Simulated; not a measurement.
# CuCl3 (singlet): from a generated start to a stationary point

Aim: relax a generated start of CuCl3 (singlet) and see which bonds hold.

The runs use an electronic-structure code, Gaussian basis; RKS PBE0/def2-TZVP.

### 1 The starting structure

4 atoms, charge 0, spin multiplicity 1.

Atoms are counted from 1 here; the program's logs count them from 0.

Bond lengths: Cu1–Cl2 2.091 Å, Cu1–Cl3 2.063 Å, Cu1–Cl4 2.066 Å. Angles: Cl2–Cu1–Cl3 103.4°, Cl2–Cu1–Cl4 93.0°, Cl3–Cu1–Cl4 163.7°.

The start was built by rule and, where that kept it together, relaxed with GFN2-xTB. Sticks and bond lists go by distance. 

### 2 Relaxation

in.yaml reads:

```yaml
crystal:
  periodic: [false, false, false]
  atoms:
    - {symbol: Cu, position_ang: [-0.313345, 0.027843, -0.008239]}
    - {symbol: Cl, position_ang: [1.774351, -0.079562, 0.046675]}
    - {symbol: Cl, position_ang: [-0.687010, 2.056904, -0.017531]}
    - {symbol: Cl, position_ang: [-0.525701, -2.027249, -0.014376]}
basis:
  gaussian: {orbitals: def2-TZVP}
hamiltonian: {xc: pbe0}
relax: {f_tol: 0.004, max_steps: 80}
```

On the command line:

```
dft run in.yaml --threads 1 --pin off --events-out ev --progress --plain --max-ram 2176MiB
```

What it wrote:

```text
Functional definition: PBE0
  name "PBE0"
  cite "Adamo & Barone, J. Chem. Phys. 110, 6158 (1999) doi:10.1063/1.478522"
  cite "Perdew, Burke & Ernzerhof, Phys. Rev. Lett. 77, 3865 (1996) doi:10.1103/PhysRevLett.77.3865"
  parent pbe
  parameter a = 0.25
  parameter kappa = 0.804
  parameter beta = 0.06672455060314922
  exchange = (1 - a)*pbe_x(kappa = kappa, mu = beta*pi^2/3) + a*exact_x
  correlation = pbe_c(beta = beta)
1346 factors; their error is unknown
mean field evaluation 1: about -82191.1558 eV, gradient 1.5e1 eV
mean field evaluation 2: about -82190.4208 eV, gradient 3.2e1 eV
mean field evaluation 4: about -82191.5917 eV, gradient 6.7e0 eV
mean field evaluation 8: about -82191.6422 eV, gradient 1.3e-1 eV
mean field evaluation 16: about -82191.7922 eV, gradient 1.4e-3 eV
mean field -82191.79222440 eV, -3020.4926526489 hartree, gradient 5.2e-5 eV, S^2 0.000000; 0 other end points of the search recorded, 0 dependent functions left out
the calculation of the forces begins
reference -82191.79225559 eV, -3020.4926537954 hartree; 40, 40 occupied and 116, 116 virtual orbitals, 1346 factors
relax step   1: F+E_penalty+E_count = -82191.79222440 eV  Δ(F+E_penalty+E_count) = +0.000e0 eV  max|allowed force component| = 1.863e-1 eV/Å  Δτ_max = 0.0000 Å  (39 SCF iters, accepted)
these checks for a lower state are left out or cut short: starts, cluster_reference, orbital_swaps, neighbouring_geometries, increment
1346 factors; their error is unknown
mean field -82191.79618367 eV, -3020.4927981495 hartree, gradient 5.8e-5 eV, S^2 0.000000; 0 other end points of the search recorded, 0 dependent functions left out
the calculation of the forces begins
reference -82191.79621490 eV, -3020.4927992973 hartree; 40, 40 occupied and 116, 116 virtual orbitals, 1346 factors
relax step   2: F+E_penalty+E_count = -82191.79618367 eV  Δ(F+E_penalty+E_count) = -3.959e-3 eV  max|allowed force component| = 4.126e-2 eV/Å  Δτ_max = 0.0237 Å  (43 SCF iters, accepted)
these checks for a lower state are left out or cut short: starts, cluster_reference, orbital_swaps, neighbouring_geometries, increment
1346 factors; their error is unknown
mean field evaluation 32: about -82191.7967 eV, gradient 1.3e-1 eV
mean field -82191.79671628 eV, -3020.4928177225 hartree, gradient 5.0e-5 eV, S^2 0.000000; 0 other end points of the search recorded, 0 dependent functions left out
the calculation of the forces begins
reference -82191.79674752 eV, -3020.4928188707 hartree; 40, 40 occupied and 116, 116 virtual orbitals, 1346 factors
relax step   3: F+E_penalty+E_count = -82191.79671628 eV  Δ(F+E_penalty+E_count) = -5.326e-4 eV  max|allowed force component| = 1.753e-2 eV/Å  Δτ_max = 0.0133 Å  (42 SCF iters, accepted)
these checks for a lower state are left out or cut short: starts, cluster_reference, orbital_swaps, neighbouring_geometries, increment
1346 factors; their error is unknown
mean field -82191.79790882 eV, -3020.4928615476 hartree, gradient 1.7e-5 eV, S^2 0.000000; 0 other end points of the search recorded, 0 dependent functions left out
the calculation of the forces begins
reference -82191.79794007 eV, -3020.4928626959 hartree; 40, 40 occupied and 116, 116 virtual orbitals, 1346 factors
relax step   4: F+E_penalty+E_count = -82191.79790882 eV  Δ(F+E_penalty+E_count) = -1.193e-3 eV  max|allowed force component| = 5.094e-3 eV/Å  Δτ_max = 0.0515 Å  (45 SCF iters, accepted)
these checks for a lower state are left out or cut short: starts, cluster_reference, orbital_swaps, neighbouring_geometries, increment
1346 factors; their error is unknown
mean field -82191.79799965 eV, -3020.4928648856 hartree, gradient 5.3e-5 eV, S^2 0.000000; 0 other end points of the search recorded, 0 dependent functions left out
the calculation of the forces begins
reference -82191.79803090 eV, -3020.4928660340 hartree; 40, 40 occupied and 116, 116 virtual orbitals, 1346 factors
relax step   5: F+E_penalty+E_count = -82191.79799965 eV  Δ(F+E_penalty+E_count) = -9.083e-5 eV  max|allowed force component| = 1.666e-3 eV/Å  Δτ_max = 0.0142 Å  (42 SCF iters, accepted)
these checks for a lower state are left out or cut short: starts, cluster_reference, orbital_swaps, neighbouring_geometries, increment
1346 factors; their error is unknown
mean field -82191.79800679 eV, -3020.4928651479 hartree, gradient 4.9e-5 eV, S^2 0.000000; 0 other end points of the search recorded, 0 dependent functions left out
the calculation of the forces begins
reference -82191.79803804 eV, -3020.4928662964 hartree; 40, 40 occupied and 116, 116 virtual orbitals, 1346 factors
relax step   6: F+E_penalty+E_count = -82191.79800679 eV  Δ(F+E_penalty+E_count) = -7.138e-6 eV  max|allowed force component| = 4.584e-4 eV/Å  Δτ_max = 0.0053 Å  (43 SCF iters, accepted)
1346 factors; their error is unknown
mean field evaluation 64: about -82191.6476 eV, gradient 2.2e-1 eV
mean field -82191.79800679 eV, -3020.4928651479 hartree, gradient 4.9e-5 eV, S^2 0.000000; 1 other end points of the search recorded, 0 dependent functions left out
the calculation of the forces begins
reference -82191.79803804 eV, -3020.4928662964 hartree; 40, 40 occupied and 116, 116 virtual orbitals, 1346 factors
Total energy: -82191.79803804 eV, -3020.4928662964 hartree
Atom 0 at    -0.303934    -0.010220    -0.008001 Å, force     0.000312     0.000168     0.000008 eV/Å
Atom 1 at     1.791144     0.016740     0.047143 Å, force     0.000231     0.000001     0.000006 eV/Å
Atom 2 at    -0.645933     2.034062    -0.016456 Å, force    -0.000255    -0.000458    -0.000007 eV/Å
Atom 3 at    -0.592982    -2.062646    -0.016156 Å, force    -0.000288     0.000289    -0.000007 eV/Å
Dipole moment:    -0.141113    -0.001871    -0.003714 e Å
```

Run time: 1.7 min. Hardware: 1 thread of Intel Xeon Platinum 8488C, shared host; peak memory 0.46 GiB.

Relaxation path:

```
step  energy from step 1 (eV)  largest force component (eV/Å)
   1                   0.0000                          0.1863
   2                  -0.0040                          0.0413
   3                  -0.0045                          0.0175
   4                  -0.0057                          0.0051
   5                  -0.0058                          0.0017
   6                  -0.0058                          0.0005
```

The force was under the threshold of 0.004 eV/Å already at step 5, but the program went on to step 6.

Bonds that changed most:

```
   bond  before (Å)  after (Å)  change (Å)
Cu1–Cl3       2.063      2.073      +0.010
Cu1–Cl4       2.066      2.073      +0.007
Cu1–Cl2       2.091      2.096      +0.005
```

Mulliken charges at the end point, from the report:

```
atom  value (e)
 Cu1       0.44
 Cl2      -0.09
 Cl3      -0.17
 Cl4      -0.17
```

At the end: Bond lengths: Cu1–Cl2 2.096 Å, Cu1–Cl3 2.073 Å, Cu1–Cl4 2.073 Å. Angles: Cl2–Cu1–Cl3 98.8°, Cl2–Cu1–Cl4 98.8°, Cl3–Cu1–Cl4 162.5°.

### 3 Outcome

```
                  quantity           value
                     steps               6
             energy gained        0.006 eV
shift from the start (rms)         0.069 Å
              total energy  -82191.7980 eV
             dipole moment          0.68 D
```

The bonds of the start are those of the end. Cu1–Cl3 went from 2.063 to 2.073 Å. No vibrations were run, so this is a stationary point, not a proven minimum, and this spin need not be the ground state's.
